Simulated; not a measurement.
# HfCrN: one candidate of a structure search, part 2 of 2

Aim: relax a trial structure of HfCrN and see where it ends.

DFT PBE, scalar-relativistic, plane waves, PAW. The steps go on from the part before.

## Step 4: Final relaxation

The end of the coarse run is made exact in the group found at a tolerance of 0.06 Å and reduced to its primitive cell.

Input file input.yaml:

```yaml
crystal:
  lattice:
    - [3.1977057394, 0.0, 0.0]
    - [0.0, 3.1977057394, 0.0]
    - [0.0, 0.0, 3.7528309988]
  atoms:
    - { symbol: Hf, position: [0.0, 0.0, 0.0] }
    - { symbol: Cr, position: [0.5, 0.5, 0.5], spin: 0.89 }
    - { symbol: "N", position: [0.5, 0.5, 0.0] }
basis:
  ecutwfc: 420
kpoints:
  mp_grid: { grid: [14, 14, 12] }
hamiltonian:
  xc: pbe
scf:
  occupations: { method: gaussian, width: 0.1 }
output:
  forces: true
  stress: true
  eigenvalues: true
  populations: true
  write_density: true
  write_potential: true
  elf: true
  volumetric_format: npy
magnetization:
  spin_polarized: true
relax:
  adjacent_minimum: "off"
  f_tol: 0.01
  max_steps: 80
  cell: { stress_tol: 0.05 }
```

Started as:

```bash
$ dft run input.yaml --threads 1 --pin off --max-ram 2560MiB --backend cpu --events-out ev --progress --plain --runs-dir out
```

Output, cut to the lines that bear on the results:

```text
Warning: RAYON_NUM_THREADS=1 ignored (pool sized by the plan → 1); use --threads N
[...]
Pseudopotentials: kind: paw
Pseudopotential: Hf, paw, valence charge 26, recommended cutoff 420 eV (normal), Hf.paw
Pseudopotential: Cr, paw, valence charge 14, recommended cutoff 420 eV (normal), Cr.paw
Pseudopotential: N, paw, valence charge 5, recommended cutoff 420 eV (normal), N.paw
Functional definition: PBE
[...]
Crystal: 3 atoms, lattice volume = 38.374 Å³
[...]
    - [3.1962166069986884, -1.1411612061349071e-35, 0.0]
    - [2.2823224122698143e-35, 3.1962166069986884, 0.0]
    - [0.0, 0.0, 3.7556481434190965]
  atoms:
    - { symbol: Hf, position: [1.4856184441727023e-35, -5.0190433905267366e-36, 0.0] }
    - { symbol: Cr, position: [0.5, 0.5, 0.5] }
    - { symbol: N, position: [0.5, 0.5, 0.0] }
--- Löwdin populations: 3 sites ---
  site symbol       q [e]    m [muB]
     0     Hf     25.5068    -0.0932
     1     Cr     13.6689     1.0129
     2      N      5.6346    -0.0094
  spilling = 0.004216 (of n_electrons = 45.000000)
```

Run time: 6.1 min. Hardware: 1 thread of AMD EPYC (Zen 3), shared host; peak memory 0.73 GiB.

The steps of the relaxation:

| step | energy from step 1 (eV/cell) | largest force component (eV/Å) | pressure (GPa) | volume (Å³) |
| --- | --- | --- | --- | --- |
| 1 | 0.0000 | 0.0000 | -0.03 | 38.37 |
| 2 | -0.0001 | 0.0000 | 0.11 | 38.35 |
| 3 | 0.0000 | 0.0000 | -0.10 | 38.38 |
| 4 | 0.0000 | 0.0000 | 0.00 | 38.37 |
| 5 | 0.0000 | 0.0000 | 0.00 | 38.37 |

Step 1 is the start. Step 5 repeats the geometry before it on a plane-wave basis chosen anew for that cell, so its energy need not be comparable with the rows above.

|  | before | after | change |
| --- | --- | --- | --- |
| a (Å) | 3.198 | 3.196 | 0.0 % |
| b (Å) | 3.198 | 3.196 | 0.0 % |
| c (Å) | 3.753 | 3.756 | +0.1 % |
| volume (Å³/atom) | 12.79 | 12.79 | 0.0 % |
| shortest distance (Å) | 1.876 | 1.878 | +0.1 % |
| space group (0.01 Å) | P4/mmm | P4/mmm | same |

The run keeps the 16 symmetry operations of the start, so it could not have lowered the symmetry.

By site:

```tsv
atom	moment in the atom's sphere (μB)	Löwdin electrons
Hf1	-0.03	25.51
Cr2	0.76	13.67
N3	-0.01	5.63
```

The Löwdin counts miss 0.19 of the 45 electrons, which the atomic orbitals do not span, so they are no charges.

Density in a lattice plane of the grid's cell (edges 3.20 and 3.76 Å, at 0.500 of the third edge), which holds Cr and N.

Ten even steps from '0' (0.16 e/Å³) to '9' (21.59 e/Å³):
```
00000000111110000000
00000000111110000000
00000000000000000000
00000000000000000000
00000000000000000000
00000000000000000000
00000000112110000000
00000001345431000000
00000012578752100000
00000013589853100000
00000012578752100000
00000001345431000000
00000000112110000000
00000000000000000000
00000000000000000000
00000000000000000000
00000000000000000000
00000000111110000000
00000000111110000000
00000001111111000000
```
Columns run along the first of these edges and rows up along the second, over one cell in 20 and 20 even steps from the bottom left corner. Atoms in the plane (fractional): Cr at (0.50, 0.50), N at (0.50, 0.00).

ELF in the same plane.

Ten even steps from ' ' (0.00) to '@' (0.95):
```
....::==**##%%##++--::--++##%%##**==::..
....::--++##%%%%####**####%%%%##++--::..
::::::--==**##%%%%%%%%%%%%%%##**==--::::
::::------==++++**********++++==------::
--------::::::::::::::::::::::::::------
====--::::......::::--::::......::::--==
====--::....::--++******++--::....::--==
++==--::....--++##%%%%%%##++--....::--==
++==--....::==##%%@@@@@@%%##==::....--==
++==--....::++##@@@@@@@@@@##++::....--==
++==--....::==##%%@@@@@@%%##==::....--==
++==--::....--++##%%%%%%##++--....::--==
====--::....::--++******++--::....::--==
====--::::......::::--::::......::::--==
--------::::::::::::::::::::::::::------
::::------==++++**********++++==------::
::::::--==**##%%%%%%%%%%%%%%##**==--::::
....::--++##%%%%####**####%%%%##++--::..
....::==**##%%##++--::--++##%%##**==::..
....::==**%%%%##==..  ..==##%%%%**==::..
```
Columns run along the first of these edges and rows up along the second, over one cell in 20 and 20 even steps from the bottom left corner. Atoms in the plane (fractional): Cr at (0.50, 0.50), N at (0.50, 0.00).

Both are smooth fields of the valence electrons: close to the nuclei they are not physical.

Spin density (up less down) in a lattice plane of the grid's cell (edges 3.20 and 3.76 Å, at 0.500 of the third edge), which holds Cr and N.

Ten even steps from '0' (-0.04 e/Å³) to '9' (1.44 e/Å³):
```
00000000000000000000
00000000000000000000
00000000000000000000
00000000000000000000
00000000000000000000
00000000000000000000
00000000111110000000
00000001234321000000
00000012468642100000
00000013589853100000
00000012468642100000
00000001234321000000
00000000111110000000
00000000000000000000
00000000000000000000
00000000000000000000
00000000000000000000
00000000000000000000
00000000000000000000
00000000000000000000
```
Columns run along the first of these edges and rows up along the second, over one cell in 20 and 20 even steps from the bottom left corner. Atoms in the plane (fractional): Cr at (0.50, 0.50), N at (0.50, 0.00).

Maxima of ELF outside the ion cores: 0.83 in the shell around N, 0.6 Å from N; 0.52 between the atoms, 1.7 Å from Cr.

## Step 5: The same system, input altered

Input file input.yaml:

```yaml
crystal:
  lattice:
    - [3.196216607, 0.0, 0.0]
    - [0.0, 3.196216607, 0.0]
    - [0.0, 0.0, 3.7556481434]
  atoms:
    - { symbol: Hf, position: [0.0, 0.0, 0.0] }
    - { symbol: Cr, position: [0.5, 0.5, 0.5], spin: 0.89 }
    - { symbol: "N", position: [0.5, 0.5, 0.0] }
basis:
  ecutwfc: 420
kpoints:
  mp_grid: { grid: [14, 14, 12], shift: [0.5, 0.5, 0.5] }
hamiltonian:
  xc: pbe
  hubbard: { sites: [{ species: Cr, l: d, u_eff: 3.0 }], double_counting: amf }
scf:
  occupations: { method: gaussian, width: 0.1 }
output:
  forces: true
  eigenvalues: true
  stress: true
magnetization:
  spin_polarized: true
```

Started as:

```bash
$ dft run input.yaml --threads 1 --pin off --max-ram 2560MiB --backend cpu --events-out ev --progress --plain --runs-dir out
```

Output:

```text
Warning: RAYON_NUM_THREADS=1 ignored (pool sized by the plan → 1); use --threads N
Hf: projections on atomic orbitals take those of the free atom [Kr 4d10] 4f14 5s2 5p6 5d2 6s2, of charge +0.00 (hamiltonian.pseudopotentials.projection_atoms); the dataset's partial waves leave at most 4.9e-5 of an orbital's norm unspanned inside its sphere
Cr: projections on atomic orbitals take those of the free atom [Ne] 3s2 3p6 3d5 4s1, of charge +0.00 (hamiltonian.pseudopotentials.projection_atoms); the dataset's partial waves leave at most 7.0e-7 of an orbital's norm unspanned inside its sphere
N: projections on atomic orbitals take those of the free atom [He] 2s2 2p3, of charge +0.00 (hamiltonian.pseudopotentials.projection_atoms); the dataset's partial waves leave at most 9.3e-9 of an orbital's norm unspanned inside its sphere
[... 10 set-up lines as earlier in the session ...]
Crystal: 3 atoms, lattice volume = 38.367 Å³
Basis set: ecut = 420 eV, 757 PW (Γ), exchange–correlation on 48×48×54 points (8 copies of the dense FFT grid, shifted against one another)
Bands: 28, of which v1, the nominal top of the filled ones, is band 23 counted from 1 (22 counted from 0)
[... 2 set-up lines as earlier in the session ...]
Magnetic group: BNS 123.339 (UNI 999), of the structure as read, at distance tolerance 3.4e-5 Å
k-points: 168 of 2352
[... 8 set-up lines as earlier in the session ...]
Starting moments: Σ|m| = 0.89 μB on 1 of 3 sites
[... 2 set-up lines as earlier in the session ...]
SCF iter   1: F=—  HF=-19494.632078 eV  |F-HF|=—  |Δ(HF+E_count)|=         —  Δρ=2.25e-1 (↑2.25e-1 ↓1.48e-1)  dr2=7.59e1  dr2_m=6.35e-1  M=0.099 μB ∫|m|=0.219 μB  β_m=0.30  ethr=3.10e-3  ⟨swp⟩=3.9  Hψ=31373  notcnv=0
preconditioner: auto → Kerker (q_TF=auto, 2.802 Å⁻¹)  [metal: Δε(μ)=0.001 eV  Ē_g=17.477 eV  σ=0.100 eV  W_gap=0.01  n_scr=18 (ndim 8)  ℏωp=35.5 eV  f_vac=0.000  D(μ)=1.13/eV (n_scr^D=6)]
spin=Collinear: Kerker preconditioning applied to the charge; magnetization (m = ρ↑ − ρ↓) channel mixes plain (no charge-response kernel on spin).
SCF iter   2: F=—  HF=-19485.899882 eV  |F-HF|=—  |Δ(HF+E_count)|=    8.73e0  Δρ=2.97e-2 (↑2.97e-2 ↓2.86e-2)  dr2=4.65e-1  dr2_m=1.26e-2  M=0.641 μB ∫|m|=0.720 μB  β_m=1.00  ethr=3.10e-3  ⟨swp⟩=4.0  Hψ=24402  notcnv=0  defer=295
SCF iter   3: F=—  HF=-19485.777192 eV  |F-HF|=—  |Δ(HF+E_count)|=   1.23e-1  Δρ=2.04e-2 (↑2.04e-2 ↓1.99e-2)  dr2=4.51e-1  dr2_m=2.95e-3  M=0.668 μB ∫|m|=0.781 μB  β_m=1.00  ethr=1.03e-3  ⟨swp⟩=2.8  Hψ=21038  notcnv=0  defer=239
SCF iter   4: F=—  HF=-19485.828964 eV  |F-HF|=—  |Δ(HF+E_count)|=   5.18e-2  Δρ=1.60e-2 (↑1.60e-2 ↓1.44e-2)  dr2=4.77e-1  dr2_m=6.62e-4  M=0.674 μB ∫|m|=0.801 μB  β_m=1.00  ethr=1.00e-3  ⟨swp⟩=3.1  Hψ=19959  notcnv=0  defer=238
SCF iter   5: F=—  HF=-19485.811603 eV  |F-HF|=—  |Δ(HF+E_count)|=   1.74e-2  Δρ=4.11e-3 (↑4.11e-3 ↓3.62e-3)  dr2=3.55e-2  dr2_m=3.07e-4  M=0.673 μB ∫|m|=0.802 μB  β_m=0.30  ethr=1.00e-3  ⟨swp⟩=2.1  Hψ=12949  notcnv=0  defer=239
Mixer restart at iter 5: flushing history
spin-set hold released at iteration 5 (site moments contracting): the magnetisation degrees of freedom join the quasi-Newton model from the next iteration; the mixer history was flushed
SCF iter   6: F=—  HF=-19485.824029 eV  |F-HF|=—  |Δ(HF+E_count)|=   1.24e-2  Δρ=3.62e-3 (↑3.62e-3 ↓3.21e-3)  dr2=2.65e-2  dr2_m=3.73e-4  M=0.670 μB ∫|m|=0.799 μB  β_m=0.65  ethr=7.90e-5  ⟨swp⟩=1.5  Hψ=10081  notcnv=0  defer=238
SCF iter   7: F=—  HF=-19485.850416 eV  |F-HF|=—  |Δ(HF+E_count)|=   2.64e-2  Δρ=6.23e-3 (↑6.23e-3 ↓3.91e-3)  dr2=4.32e-2  dr2_m=9.25e-4  M=0.648 μB ∫|m|=0.773 μB  β_m=0.54  ethr=5.90e-5  ⟨swp⟩=2.1  Hψ=12579  notcnv=0  defer=238
SCF iter   8: F=—  HF=-19485.846671 eV  |F-HF|=—  |Δ(HF+E_count)|=   3.75e-3  Δρ=2.05e-3 (↑2.05e-3 ↓1.25e-3)  dr2=8.21e-4  dr2_m=7.44e-4  M=0.646 μB ∫|m|=0.767 μB  β_m=0.77  ethr=5.90e-5  ⟨swp⟩=2.0  Hψ=12834  notcnv=0  defer=239
SCF iter   9: F=—  HF=-19485.851141 eV  |F-HF|=—  |Δ(HF+E_count)|=   4.47e-3  Δρ=1.87e-3 (↑1.87e-3 ↓1.23e-3)  dr2=9.70e-4  dr2_m=6.28e-4  M=0.628 μB ∫|m|=0.740 μB  β_m=0.89  ethr=1.82e-6  ⟨swp⟩=2.0  Hψ=16834  notcnv=0  defer=239
[... 49 lines left out ...]
SCF iter  59: F=—  HF=-19485.997406 eV  |F-HF|=—  |Δ(HF+E_count)|=   5.53e-3  Δρ=1.44e-3 (↑1.18e-3 ↓1.44e-3)  dr2=1.91e-3  dr2_m=2.06e-4  M=-0.612 μB ∫|m|=1.390 μB  β_m=0.93  ethr=3.59e-7  ⟨swp⟩=2.8  Hψ=18857  notcnv=0  defer=269
SCF iter  60: F=—  HF=-19485.996553 eV  |F-HF|=—  |Δ(HF+E_count)|=   8.53e-4  Δρ=2.34e-3 (↑2.34e-3 ↓1.18e-3)  dr2=7.90e-4  dr2_m=1.04e-3  M=-0.721 μB ∫|m|=1.494 μB  β_m=0.97  ethr=3.59e-7  ⟨swp⟩=3.0  Hψ=19188  notcnv=0  defer=264
SCF iter  61: F=—  HF=-19485.997140 eV  |F-HF|=—  |Δ(HF+E_count)|=   5.86e-4  Δρ=1.76e-3 (↑1.76e-3 ↓1.01e-3)  dr2=5.84e-4  dr2_m=6.13e-4  M=-0.571 μB ∫|m|=1.351 μB  β_m=0.71  ethr=3.59e-7  ⟨swp⟩=3.0  Hψ=20109  notcnv=0  defer=252
SCF iter  62: F=—  HF=-19485.998111 eV  |F-HF|=—  |Δ(HF+E_count)|=   9.71e-4  Δρ=1.08e-3 (↑1.08e-3 ↓4.82e-4)  dr2=2.44e-4  dr2_m=2.00e-4  M=-0.606 μB ∫|m|=1.385 μB  β_m=0.75  ethr=3.59e-7  ⟨swp⟩=2.0  Hψ=17356  notcnv=0  defer=247
SCF iter  63: F=—  HF=-19485.998542 eV  |F-HF|=—  |Δ(HF+E_count)|=   4.31e-4  Δρ=1.48e-4 (↑1.48e-4 ↓9.80e-5)  dr2=3.74e-6  dr2_m=4.74e-6  M=-0.641 μB ∫|m|=1.419 μB  β_m=0.77  ethr=3.59e-7  ⟨swp⟩=2.0  Hψ=16736  notcnv=0  defer=248
SCF iter  64: F=—  HF=-19485.998548 eV  |F-HF|=—  |Δ(HF+E_count)|=   6.34e-6  Δρ=4.67e-5 (↑4.67e-5 ↓1.82e-5)  dr2=1.44e-6  dr2_m=1.75e-7  M=-0.648 μB ∫|m|=1.426 μB  β_m=0.88  ethr=8.31e-9  ⟨swp⟩=2.0  Hψ=16960  notcnv=0  defer=262
iter 65 did not close the SCF: its close was put off for a magnetic moment that had not settled (scf_convergence_deferred on its scf_iter line)
SCF iter  65: F=-19485.998548 eV  HF=-19485.998548 eV  |F-HF|=2.60e-9  |Δ(HF+E_count)|=   3.66e-7  Δρ=1.01e-5 (↑1.01e-5 ↓7.54e-6)  dr2=4.60e-8  dr2_m=1.68e-8  M=-0.647 μB ∫|m|=1.425 μB  β_m=0.94  ethr=2.22e-10  ⟨swp⟩=6.7  Hψ=39030  notcnv=0
SCF iter  66: F=-19485.998548 eV  HF=-19485.998548 eV  |F-HF|=5.37e-9  |Δ(HF+E_count)|=   2.38e-8  Δρ=3.77e-6 (↑2.39e-6 ↓3.77e-6)  dr2=1.10e-8  dr2_m=1.38e-9  M=-0.646 μB ∫|m|=1.424 μB  ethr=1.02e-10  ⟨swp⟩=1.9  Hψ=28898  notcnv=0
SCF 1 converged in 66 iterations: F = -19485.998548 eV  dr2 = 1.10e-8
Symmetry: 8 space group operations
k-points: 294 of 2352
Initial density: read from a saved state, or passed on in memory by an earlier SCF of this step, an earlier step, the calling program or the single point that the run made first
Starting moments: Σ|m| = 0.89 μB on 1 of 3 sites; this step starts from the density that it was given
SCF iter   1: F=—  HF=-19485.622094 eV  |F-HF|=—  |Δ(HF+E_count)|=         —  Δρ=2.81e-2 (↑4.18e-3 ↓2.81e-2)  dr2=1.09e-1  dr2_m=7.97e-2  M=-0.497 μB ∫|m|=1.239 μB  ethr=2.22e-6  ⟨swp⟩=1.8  Hψ=99050  notcnv=0
preconditioner: auto → Kerker (q_TF=auto, 2.802 Å⁻¹)  [metal: Δε(μ)=0.006 eV  Ē_g=15.142 eV  σ=0.100 eV  W_gap=0.03  n_scr=18 (ndim 8)  ℏωp=35.5 eV  f_vac=0.000  D(μ)=1.95/eV (n_scr^D=18)]
spin=Collinear: Kerker preconditioning applied to the charge; magnetization (m = ρ↑ − ρ↓) channel mixes plain (no charge-response kernel on spin).
```

Wall time 6.2 min (1 thread of AMD EPYC (Zen 3), shared host).

## Step 6: Why it ended so

The run was stopped at its time limit.

The size of the job: 3 atoms, 28 bands, 67 SCF cycles over all loops.


## Step 7: What came out

What follows sums up all 2 parts. Changes of volume or cell count from the first structure of part 1.

| quantity | value |
| --- | --- |
| symmetry at the end (tolerance 0.05 Å) | space group P4/mmm (No. 123) |
| conventional cell | a = 3.196 Å, b = 3.196 Å, c = 3.756 Å, α = 90.00°, β = 90.00°, γ = 90.00° |
| volume | 12.79 Å³/atom |
| energy over the elements (uncorrected; H, N, O, F and Cl as molecules) | -0.85 eV/atom |
| gap on the mesh | none (metal) |
| total moment | 0.90 μB/cell |

What this shows: The space group P4/mmm (No. 123) is kept, and the volume per atom shrinks by 1.3 % from the first guess. A negative formation energy is needed for stability but isn't enough; other structures and compounds were not set against it here. No finished test with a distortion of lower symmetry is shown, so the end may be a saddle point. The runs treat Hf without spin-orbit coupling. Other magnetic orders were not searched.
